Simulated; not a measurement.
# BH₂Br₂N: one molecule under many settings

How do the results and run time of BH₂Br₂N respond when the settings are drawn wide?

Program: an electronic-structure code, Gaussian basis. Level of theory: the settings change from run to run. These are calculated values, not measurements.

## 1. The relaxed structure

The geometry comes from an earlier relaxation with PBE0-D4/def2-TZVP; it is a stationary point.

SMILES `NB(Br)Br`, 6 atoms, charge 0, spin multiplicity 1.

Atoms are counted from 1 here; the program's logs count them from 0.

Bond lengths: N1–B2 1.381 Å, N1–H5 1.006 Å, N1–H6 1.006 Å, B2–Br3 1.922 Å, B2–Br4 1.922 Å. Angles: B2–N1–H5 122.4°, B2–N1–H6 122.4°, H5–N1–H6 115.3°, N1–B2–Br3 120.1°, N1–B2–Br4 120.1°, Br3–B2–Br4 119.8°.

## 2. BCCD(T)/6-31G*

Set apart from the defaults: unrestricted orbitals, atoms shaken by 0.15 Å, correlated electrons set to outside_noble_gas.

in.yaml

```yaml
crystal:
  periodic: [false, false, false]
  atoms:
    - {symbol: N, position_ang: [0.603076, 0.082204, 0.538119]}
    - {symbol: B, position_ang: [-0.107409, 0.006788, -0.616308]}
    - {symbol: Br, position_ang: [-2.002399, 0.831609, -0.227039]}
    - {symbol: Br, position_ang: [-0.092547, -1.442038, -2.011276]}
    - {symbol: H, position_ang: [1.432967, -0.215213, 0.675884]}
    - {symbol: H, position_ang: [0.665059, 0.704169, 1.187005]}
basis:
  gaussian: {orbitals: "6-31G*"}
magnetization: {spin_polarized: true, initial_magnetization: 0}
hamiltonian: {xc: {name: HF}}
correlation: {method: bccd_t, electrons: outside_noble_gas}
```

Command:

```console
$ dft run in.yaml --threads 4 --pin off --events-out ev --progress --plain --max-ram 10444MiB
```

Standard output:

```text
Functional definition: HF
  name "HF"
  cite "Fock, Z. Phys. 61, 126 (1930) doi:10.1007/BF01340294"
  parent pbe
  exchange = exact_x
  correlation = 0
1003 factors; integrals over basis functions are off by at most 7.5e-4 eV
mean field evaluation 1: about -142165.0833 eV, gradient 2.3e1 eV
mean field evaluation 2: about -142165.0967 eV, gradient 2.3e1 eV
mean field evaluation 4: about -142167.6496 eV, gradient 1.9e0 eV
mean field evaluation 8: about -142167.6837 eV, gradient 1.6e-1 eV
mean field evaluation 16: about -142167.6616 eV, gradient 4.5e-1 eV
mean field -142167.68397931 eV, -5224.5660215223 hartree, gradient 4.0e-6 eV, S^2 0.000000; 0 other end points of the search recorded, 0 dependent functions left out
30 core orbitals not correlated: weight in the atoms' cores, before any rotation towards them, 1.000 or more for the frozen orbitals, at most 0.000 for the correlated occupied ones
reference -142167.68397931 eV, -5224.5660215223 hartree; 12, 12 occupied and 62, 62 virtual orbitals, 1003 factors
second order -12.72213250 eV of doubles, -0.00000000 eV of singles
cycle   1  -13.25662995 eV  change   -5.3e-1 eV  update   8.5e-2
cycle   2  -13.51386243 eV  change   -2.6e-1 eV  update   2.7e-2
cycle   3  -13.58452120 eV  change   -7.1e-2 eV  update   1.5e-2
cycle   4  -13.58180347 eV  change    2.7e-3 eV  update   4.0e-3
cycle   5  -13.57854921 eV  change    3.3e-3 eV  update   1.5e-3
cycle   6  -13.57811862 eV  change    4.3e-4 eV  update   4.9e-4
cycle   7  -13.57801359 eV  change    1.1e-4 eV  update   1.4e-4
cycle   8  -13.57803192 eV  change   -1.8e-5 eV  update   7.2e-5
cycle   9  -13.57805323 eV  change   -2.1e-5 eV  update   2.4e-5
perturbative correction -0.41985183 eV, -0.0154292700 hartree
Total energy: -142181.68188436 eV, -5225.0804350449 hartree
```

It took 11 s on 4 threads of Intel Xeon Platinum 8259CL at 2.50GHz, shared host; peak memory 0.68 GiB.

⟨S²⟩ 0.000.

## 3. CAM-B3LYP/def2-mTZVPP

in.yaml

```yaml
crystal:
  periodic: [false, false, false]
  atoms:
    - {symbol: N, position_ang: [0.624592, 0.160820, 0.522791]}
    - {symbol: B, position_ang: [-0.400227, -0.123706, -0.357509]}
    - {symbol: Br, position_ang: [-2.022473, 0.906476, -0.312931]}
    - {symbol: Br, position_ang: [-0.208211, -1.550967, -1.630707]}
    - {symbol: H, position_ang: [1.487452, -0.355802, 0.529586]}
    - {symbol: H, position_ang: [0.560967, 0.899278, 1.202572]}
basis:
  gaussian: {orbitals: def2-mTZVPP}
hamiltonian: {xc: {name: CAM-B3LYP}}
```

Same command.

Standard output, cut to the lines that bear on the results:

```text
Functional definition: CAM-B3LYP
  name "CAM-B3LYP"
  cite "Yanai, Tew & Handy, Chem. Phys. Lett. 393, 51 (2004) doi:10.1016/j.cplett.2004.06.011"
  cite "Iikura, Tsuneda, Yanai & Hirao, J. Chem. Phys. 115, 3540 (2001) doi:10.1063/1.1383587"
  cite "Becke, Phys. Rev. A 38, 3098 (1988) doi:10.1103/PhysRevA.38.3098"
  cite "Lee, Yang & Parr, Phys. Rev. B 37, 785 (1988) doi:10.1103/PhysRevB.37.785"
  cite "Vosko, Wilk & Nusair, Can. J. Phys. 58, 1200 (1980) doi:10.1139/p80-159"
[...]
  # Exact exchange under (alpha + beta erf(omega r))/r, Becke's under what is left of 1/r.
[...]
1123 factors; integrals over basis functions are off by at most 1.1e-3 eV
311 factors; integrals over basis functions are off by at most 6.9e-6 eV
[...]
mean field -142301.29532025 eV, -5229.4761477369 hartree, gradient 3.2e-5 eV, S^2 0.000000; 0 other end points of the search recorded, 0 dependent functions left out
reference -142301.29542920 eV, -5229.4761517406 hartree; 42, 42 occupied and 83, 83 virtual orbitals, 1123 factors
Total energy: -142301.29542920 eV, -5229.4761517406 hartree
```

Wall time 2.8 s (4 threads of Intel Xeon Platinum 8259CL at 2.50GHz, shared host); peak memory 0.36 GiB.

## 4. r2SCAN50/cc-pVTZ

Options: unrestricted orbitals, D3(BJ) with three-body dispersion.

in.yaml: that of step 3 with these lines changed.

```diff
@@ -10,3 +10,5 @@
 basis:
-  gaussian: {orbitals: def2-mTZVPP}
-hamiltonian: {xc: {name: CAM-B3LYP}}
+  gaussian: {orbitals: cc-pVTZ}
+magnetization: {spin_polarized: true, initial_magnetization: 0}
+hamiltonian: {xc: {name: r2SCAN50}, dispersion: d3bjatm}
+output: {forces: true}
```

Launched as before.

Standard output, cut to the lines that bear on the results:

```text
Functional definition: r2SCAN50
  name "r2SCAN50"
  cite "Bursch, Neugebauer, Ehlert & Grimme, J. Chem. Phys. 156, 134105 (2022) doi:10.1063/5.0086040"
  cite "Furness, Kaplan, Ning, Perdew & Sun, J. Phys. Chem. Lett. 11, 8208 (2020) doi:10.1021/acs.jpclett.0c02405"
  cite "Furness, Kaplan, Ning, Perdew & Sun, J. Phys. Chem. Lett. 11, 9248 (2020) doi:10.1021/acs.jpclett.0c03077"
  parent r2scan
[...]
1491 factors; their error is unknown
[...]
mean field -142295.83499010 eV, -5229.2754843052 hartree, gradient 2.1e-5 eV, S^2 0.000000; 0 other end points of the search recorded, 0 dependent functions left out
[...]
reference -142295.83499650 eV, -5229.2754845403 hartree; 42, 42 occupied and 132, 132 virtual orbitals, 1491 factors
Total energy: -142295.89216232 eV, -5229.2775853453 hartree
Atom 0 at     0.624592     0.160820     0.522791 Å, force     0.038359     0.010473     0.033003 eV/Å
Atom 1 at    -0.400227    -0.123706    -0.357509 Å, force     0.224106     0.062239     0.192324 eV/Å
Atom 2 at    -2.022473     0.906476    -0.312931 Å, force     0.167882    -0.111162    -0.009019 eV/Å
Atom 3 at    -0.208211    -1.550967    -1.630707 Å, force    -0.025494     0.150744     0.131478 eV/Å
Atom 4 at     1.487452    -0.355802     0.529586 Å, force    -0.421238     0.240375    -0.014912 eV/Å
Atom 5 at     0.560967     0.899278     1.202572 Å, force     0.016385    -0.352668    -0.332874 eV/Å
Dipole moment:     0.454248     0.126110     0.390227 e Å
```

Run time: 12 s. Hardware: 4 threads of Intel Xeon Platinum 8259CL at 2.50GHz, shared host; peak memory 0.8 GiB.

Largest force 0.485 eV/Å, dipole 2.94 D, ⟨S²⟩ 0.000.

## 5. r2SCAN0/ANO-RCC-VTZP

Set apart from the defaults: D4 dispersion.

in.yaml: that of step 4 with these lines changed.

```diff
@@ -10,5 +10,3 @@
 basis:
-  gaussian: {orbitals: cc-pVTZ}
-magnetization: {spin_polarized: true, initial_magnetization: 0}
-hamiltonian: {xc: {name: r2SCAN50}, dispersion: d3bjatm}
-output: {forces: true}
+  gaussian: {orbitals: ANO-RCC-VTZP}
+hamiltonian: {xc: {name: r2SCAN0}, dispersion: d4}
```

Launched as before.

Standard output, cut to the lines that bear on the results:

```text
Functional definition: r2SCAN0
  name "r2SCAN0"
  cite "Bursch, Neugebauer, Ehlert & Grimme, J. Chem. Phys. 156, 134105 (2022) doi:10.1063/5.0086040"
  cite "Furness, Kaplan, Ning, Perdew & Sun, J. Phys. Chem. Lett. 11, 8208 (2020) doi:10.1021/acs.jpclett.0c02405"
  cite "Furness, Kaplan, Ning, Perdew & Sun, J. Phys. Chem. Lett. 11, 9248 (2020) doi:10.1021/acs.jpclett.0c03077"
  parent r2scan
[...]
1583 factors; their error is unknown
[...]
mean field -144041.72518572 eV, -5293.4357655870 hartree, gradient 3.8e-5 eV, S^2 0.000000; 0 other end points of the search recorded, 0 dependent functions left out
reference -144041.72519809 eV, -5293.4357660419 hartree; 42, 42 occupied and 132, 132 virtual orbitals, 1583 factors
Total energy: -144041.76808607 eV, -5293.4373421461 hartree
Relativity: scalar
```

Wall time 8 s (4 threads of Intel Xeon Platinum 8259CL at 2.50GHz, shared host); peak memory 0.58 GiB.

## 6. B3LYP/aug-pcseg-2

This run has atoms shaken by 0.03 Å, the search for lower states set to full.

in.yaml

```yaml
crystal:
  periodic: [false, false, false]
  atoms:
    - {symbol: N, position_ang: [0.643769, 0.161882, 0.496509]}
    - {symbol: B, position_ang: [-0.458666, -0.131805, -0.353190]}
    - {symbol: Br, position_ang: [-1.993109, 0.944652, -0.260129]}
    - {symbol: Br, position_ang: [-0.222683, -1.547535, -1.678075]}
    - {symbol: H, position_ang: [1.466572, -0.340030, 0.500485]}
    - {symbol: H, position_ang: [0.564825, 0.913772, 1.215639]}
basis:
  gaussian: {orbitals: aug-pcseg-2}
hamiltonian: {xc: {name: B3LYP}}
scf: {lower_state_search: full}
output: {forces: true}
```

The command is unchanged.

Standard output, cut to the lines that bear on the results:

```text
Functional definition: B3LYP
  name "B3LYP"
  cite "Stephens, Devlin, Chabalowski & Frisch, J. Phys. Chem. 98, 11623 (1994) doi:10.1021/j100096a001"
  cite "Becke, Phys. Rev. A 38, 3098 (1988) doi:10.1103/PhysRevA.38.3098"
  cite "Lee, Yang & Parr, Phys. Rev. B 37, 785 (1988) doi:10.1103/PhysRevB.37.785"
  cite "Vosko, Wilk & Nusair, Can. J. Phys. 58, 1200 (1980) doi:10.1139/p80-159"
[...]
1388 factors; their error is unknown
[...]
mean field -142299.97587664 eV, -5229.4276590784 hartree, gradient 1.4e-5 eV, S^2 0.000000; 0 other end points of the search recorded, 0 dependent functions left out
[...]
reference -142299.97615748 eV, -5229.4276693992 hartree; 42, 42 occupied and 214, 214 virtual orbitals, 1388 factors
Total energy: -142299.97615748 eV, -5229.4276693992 hartree
Atom 0 at     0.643769     0.161882     0.496509 Å, force    -3.169926     1.867681     0.321366 eV/Å
Atom 1 at    -0.458666    -0.131805    -0.353190 Å, force     2.222235    -0.166668     0.549949 eV/Å
Atom 2 at    -1.993109     0.944652    -0.260129 Å, force    -0.943648     0.421927    -0.010100 eV/Å
Atom 3 at    -0.222683    -1.547535    -1.678075 Å, force    -0.170874     0.116831     0.169466 eV/Å
Atom 4 at     1.466572    -0.340030     0.500485 Å, force     1.849854    -1.125322     0.002813 eV/Å
Atom 5 at     0.564825     0.913772     1.215639 Å, force     0.212360    -1.114448    -1.033495 eV/Å
Dipole moment:     0.338326     0.148801     0.365100 e Å
```

It took 10 s on 4 threads of Intel Xeon Platinum 8259CL at 2.50GHz, shared host; peak memory 0.89 GiB.

Largest force 3.693 eV/Å, dipole 2.50 D.

## 7. B2PLYP/cc-pVTZ-DK

in.yaml

```yaml
crystal:
  periodic: [false, false, false]
  atoms:
    - {symbol: N, position_ang: [0.624592, 0.160820, 0.522791]}
    - {symbol: B, position_ang: [-0.400227, -0.123706, -0.357509]}
    - {symbol: Br, position_ang: [-2.022473, 0.906476, -0.312931]}
    - {symbol: Br, position_ang: [-0.208211, -1.550967, -1.630707]}
    - {symbol: H, position_ang: [1.487452, -0.355802, 0.529586]}
    - {symbol: H, position_ang: [0.560967, 0.899278, 1.202572]}
basis:
  gaussian: {orbitals: cc-pVTZ-DK}
hamiltonian: {xc: {name: B2PLYP}}
output: {forces: true}
```

Launched as before.

Standard output, cut to the lines that bear on the results:

```text
Functional definition: B2PLYP
  name "B2PLYP"
  cite "Grimme, J. Chem. Phys. 124, 034108 (2006) doi:10.1063/1.2148954"
  cite "Becke, Phys. Rev. A 38, 3098 (1988) doi:10.1103/PhysRevA.38.3098"
  cite "Lee, Yang & Parr, Phys. Rev. B 37, 785 (1988) doi:10.1103/PhysRevB.37.785"
[...]
1082 factors; integrals over basis functions are off by at most 9.2e-4 eV
[...]
mean field -144013.70956633 eV, -5292.4062105644 hartree, gradient 2.8e-6 eV, S^2 0.000000; 0 other end points of the search recorded, 0 dependent functions left out
20 core orbitals not correlated: weight in the atoms' cores, before any rotation towards them, 1.000 or more for the frozen orbitals, at most 0.000 for the correlated occupied ones
reference -144013.70971600 eV, -5292.4062160647 hartree; 22, 22 occupied and 132, 132 virtual orbitals, 1082 factors
second order -25.14511987 eV of doubles, -0.00000000 eV of singles
[...]
Total energy: -144020.49889837 eV, -5292.6557139148 hartree
Relativity: scalar
Atom 0 at     0.624592     0.160820     0.522791 Å, force     0.127581     0.035275     0.109620 eV/Å
Atom 1 at    -0.400227    -0.123706    -0.357509 Å, force    -0.039907    -0.011063    -0.034442 eV/Å
Atom 2 at    -2.022473     0.906476    -0.312931 Å, force    -0.079563     0.051700     0.003342 eV/Å
Atom 3 at    -0.208211    -1.550967    -1.630707 Å, force     0.010813    -0.070738    -0.062263 eV/Å
Atom 4 at     1.487452    -0.355802     0.529586 Å, force    -0.031637     0.027554     0.008017 eV/Å
Atom 5 at     0.560967     0.899278     1.202572 Å, force     0.012713    -0.032729    -0.024275 eV/Å
Dipole moment:     0.441665     0.122618     0.379416 e Å
```

Wall time 13 s (4 threads of Intel Xeon Platinum 8259CL at 2.50GHz, shared host); peak memory 0.61 GiB.

Largest force 0.172 eV/Å, dipole 2.86 D.

## 8. HSE06/aug-pcseg-2

Set apart from the defaults: coordinates scaled by 0.92.

in.yaml

```yaml
crystal:
  periodic: [false, false, false]
  atoms:
    - {symbol: N, position_ang: [0.574624, 0.147955, 0.480968]}
    - {symbol: B, position_ang: [-0.368209, -0.113809, -0.328908]}
    - {symbol: Br, position_ang: [-1.860675, 0.833958, -0.287897]}
    - {symbol: Br, position_ang: [-0.191554, -1.426890, -1.500250]}
    - {symbol: H, position_ang: [1.368456, -0.327338, 0.487219]}
    - {symbol: H, position_ang: [0.516089, 0.827336, 1.106366]}
basis:
  gaussian: {orbitals: aug-pcseg-2}
hamiltonian: {xc: {name: HSE06}}
output: {forces: true}
```

Same command.

Standard output, cut to the lines that bear on the results:

```text
Functional definition: HSE06
  name "HSE06"
  cite "Heyd, Scuseria & Ernzerhof, J. Chem. Phys. 118, 8207 (2003) doi:10.1063/1.1564060"
  cite "Krukau, Vydrov, Izmaylov & Scuseria, J. Chem. Phys. 125, 224106 (2006) doi:10.1063/1.2404663"
  cite "Heyd & Scuseria, J. Chem. Phys. 120, 7274 (2004) doi:10.1063/1.1668634"
  cite "Ernzerhof & Perdew, J. Chem. Phys. 109, 3313 (1998) doi:10.1063/1.476928"
  cite "Perdew, Burke & Ernzerhof, Phys. Rev. Lett. 77, 3865 (1996) doi:10.1103/PhysRevLett.77.3865"
  parent pbe
[...]
  # The whole range is PBE's own exchange, as in plane waves. The composition of these papers is wPBEh.
[...]
1438 factors; their error is unknown
116 factors; integrals over basis functions are off by at most 4.0e-6 eV
[...]
mean field -142278.09278375 eV, -5228.6234702476 hartree, gradient 3.1e-5 eV, S^2 0.000000; 0 other end points of the search recorded, 0 dependent functions left out
[...]
reference -142278.09284339 eV, -5228.6234724395 hartree; 42, 42 occupied and 214, 214 virtual orbitals, 1438 factors
Total energy: -142278.09284339 eV, -5228.6234724395 hartree
Atom 0 at     0.574624     0.147955     0.480968 Å, force     1.749172     0.485606     1.502294 eV/Å
Atom 1 at    -0.368209    -0.113809    -0.328908 Å, force    -2.203591    -0.611886    -1.893030 eV/Å
Atom 2 at    -1.860675     0.833958    -0.287897 Å, force    -4.043616     2.580472     0.123417 eV/Å
Atom 3 at    -0.191554    -1.426890    -1.500250 Å, force     0.494025    -3.565789    -3.172347 eV/Å
Atom 4 at     1.368456    -0.327338     0.487219 Å, force     4.200495    -2.422343     0.122883 eV/Å
Atom 5 at     0.516089     0.827336     1.106366 Å, force    -0.196484     3.533941     3.316783 eV/Å
Dipole moment:     0.403234     0.111949     0.346401 e Å
```

Run time: 11 s. Hardware: 4 threads of Intel Xeon Platinum 8259CL at 2.50GHz, shared host; peak memory 0.98 GiB.

Largest force 4.851 eV/Å, dipole 2.61 D.

## 9. PBE0-DH/aug-cc-pVDZ

Set apart from the defaults: coordinates scaled by 1.12, a point charge of 0.50 e beside it.

in.yaml

```yaml
crystal:
  periodic: [false, false, false]
  atoms:
    - {symbol: N, position_ang: [0.699543, 0.180119, 0.585526]}
    - {symbol: B, position_ang: [-0.448254, -0.138550, -0.400410]}
    - {symbol: Br, position_ang: [-2.265170, 1.015254, -0.350483]}
    - {symbol: Br, position_ang: [-0.233196, -1.737083, -1.826392]}
    - {symbol: H, position_ang: [1.665946, -0.398498, 0.593136]}
    - {symbol: H, position_ang: [0.628283, 1.007192, 1.346881]}
basis:
  gaussian: {orbitals: aug-cc-pVDZ, point_charges: [{charge: 0.50, position_ang: [4.789, -0.186, -0.152]}]}
hamiltonian: {xc: {name: PBE0-DH}}
output: {forces: true}
```

Launched as before.

Standard output, cut to the lines that bear on the results:

```text
Functional definition: PBE0-DH
  name "PBE0-DH"
  cite "Brémond & Adamo, J. Chem. Phys. 135, 024106 (2011) doi:10.1063/1.3604569"
  cite "Perdew, Burke & Ernzerhof, Phys. Rev. Lett. 77, 3865 (1996) doi:10.1103/PhysRevLett.77.3865"
[...]
1412 factors; integrals over basis functions are off by at most 1.1e-3 eV
[...]
mean field -142264.99724729 eV, -5228.1422181595 hartree, gradient 8.0e-6 eV, S^2 0.000000; 0 other end points of the search recorded, 0 dependent functions left out
20 core orbitals not correlated: weight in the atoms' cores, before any rotation towards them, 1.000 or more for the frozen orbitals, at most 0.000 for the correlated occupied ones
reference -142264.99728319 eV, -5228.1422194787 hartree; 22, 22 occupied and 94, 94 virtual orbitals, 1412 factors
second order -19.05492006 eV of doubles, -0.00000000 eV of singles
[...]
Total energy: -142267.37914820 eV, -5228.2297514032 hartree
Atom 0 at     0.699543     0.180119     0.585526 Å, force    -0.489241    -0.122737    -0.573929 eV/Å
Atom 1 at    -0.448254    -0.138550    -0.400410 Å, force     1.423532     0.486607     1.335469 eV/Å
Atom 2 at    -2.265170     1.015254    -0.350483 Å, force     2.781735    -1.749602    -0.064108 eV/Å
Atom 3 at    -0.233196    -1.737083    -1.826392 Å, force    -0.252951     2.348776     2.107372 eV/Å
Atom 4 at     1.665946    -0.398498     0.593136 Å, force    -3.637486     1.926262    -0.053097 eV/Å
Atom 5 at     0.628283     1.007192     1.346881 Å, force     0.117570    -2.896613    -2.700371 eV/Å
Dipole moment:     0.297912     0.149719     0.392514 e Å
```

It took 8 s on 4 threads of Intel Xeon Platinum 8259CL at 2.50GHz, shared host; peak memory 0.55 GiB.

Largest force 4.116 eV/Å, dipole 2.47 D.

## 10. r2SCAN/def2-TZVPD

This run has D3(BJ) with three-body dispersion.

in.yaml

```yaml
crystal:
  periodic: [false, false, false]
  atoms:
    - {symbol: N, position_ang: [0.624592, 0.160820, 0.522791]}
    - {symbol: B, position_ang: [-0.400227, -0.123706, -0.357509]}
    - {symbol: Br, position_ang: [-2.022473, 0.906476, -0.312931]}
    - {symbol: Br, position_ang: [-0.208211, -1.550967, -1.630707]}
    - {symbol: H, position_ang: [1.487452, -0.355802, 0.529586]}
    - {symbol: H, position_ang: [0.560967, 0.899278, 1.202572]}
basis:
  gaussian: {orbitals: def2-TZVPD}
hamiltonian: {xc: {name: r2SCAN}, dispersion: d3bjatm}
output: {forces: true}
```

The command is unchanged.

Standard output, cut to the lines that bear on the results:

```text
Functional definition: r2SCAN
  name "r2SCAN"
  cite "Furness, Kaplan, Ning, Perdew & Sun, J. Phys. Chem. Lett. 11, 8208 (2020) doi:10.1021/acs.jpclett.0c02405"
  cite "Furness, Kaplan, Ning, Perdew & Sun, J. Phys. Chem. Lett. 11, 9248 (2020) doi:10.1021/acs.jpclett.0c03077"
  parent r2scan
[...]
1286 factors; their error is unknown
[...]
mean field -142293.81148860 eV, -5229.2011219964 hartree, gradient 1.2e-5 eV, S^2 0.000000; 0 other end points of the search recorded, 0 dependent functions left out
[...]
reference -142293.81151201 eV, -5229.2011228569 hartree; 42, 42 occupied and 164, 164 virtual orbitals, 1286 factors
Total energy: -142293.85247806 eV, -5229.2026283314 hartree
Atom 0 at     0.624592     0.160820     0.522791 Å, force     0.063230     0.017421     0.054335 eV/Å
Atom 1 at    -0.400227    -0.123706    -0.357509 Å, force    -0.065655    -0.018213    -0.056555 eV/Å
Atom 2 at    -2.022473     0.906476    -0.312931 Å, force    -0.087104     0.060034     0.006992 eV/Å
Atom 3 at    -0.208211    -1.550967    -1.630707 Å, force     0.016048    -0.079713    -0.067896 eV/Å
Atom 4 at     1.487452    -0.355802     0.529586 Å, force     0.064293    -0.026989     0.011585 eV/Å
Atom 5 at     0.560967     0.899278     1.202572 Å, force     0.009186     0.047460     0.051538 eV/Å
Dipole moment:     0.430799     0.119601     0.370081 e Å
```

Wall time 4.8 s (4 threads of Intel Xeon Platinum 8259CL at 2.50GHz, shared host); peak memory 0.34 GiB.

Largest force 0.106 eV/Å, dipole 2.79 D.

## 11. The runs in one table

```csv
level,charge,multiplicity,geometry,functions,energy (eV),time
BCCD(T)/6-31G*,0,1,shaken,104,-142181.682,11 s
CAM-B3LYP/def2-mTZVPP,0,1,relaxed,125,-142301.295,2.8 s
r2SCAN50/cc-pVTZ,0,1,relaxed,174,-142295.892,12 s
r2SCAN0/ANO-RCC-VTZP,0,1,relaxed,174,-144041.768,8 s
B3LYP/aug-pcseg-2,0,1,shaken,256,-142299.976,10 s
B2PLYP/cc-pVTZ-DK,0,1,relaxed,174,-144020.499,13 s
HSE06/aug-pcseg-2,0,1,scaled,256,-142278.093,11 s
PBE0-DH/aug-cc-pVDZ,0,1,"scaled, point charge",136,-142267.379,8 s
r2SCAN/def2-TZVPD,0,1,relaxed,206,-142293.852,4.8 s
```

## 12. Results

| quantity | value |
| --- | --- |
| runs | 9 |
| quickest | CAM-B3LYP/def2-mTZVPP, 2.8 s |
| slowest | B2PLYP/cc-pVTZ-DK, 13 s |
| spread of total energies, same state and geometry | 1747.9 eV |
| dipole, same state and geometry | 2.79 to 2.94 D |

**Reading.** Run time spans a factor of 5, from CAM-B3LYP/def2-mTZVPP to B2PLYP/cc-pVTZ-DK. Total energies of the same state differ by 1748 eV between levels (basis, cores and relativity included), so only differences within one level mean anything. At the PBE0-D4/def2-TZVP geometry and in the same state, other levels leave forces up to 0.49 eV/Å (r2SCAN50/cc-pVTZ), against 4.9 eV/Å where the atoms were moved. The dipole changes by 5 % between the lowest and highest value.
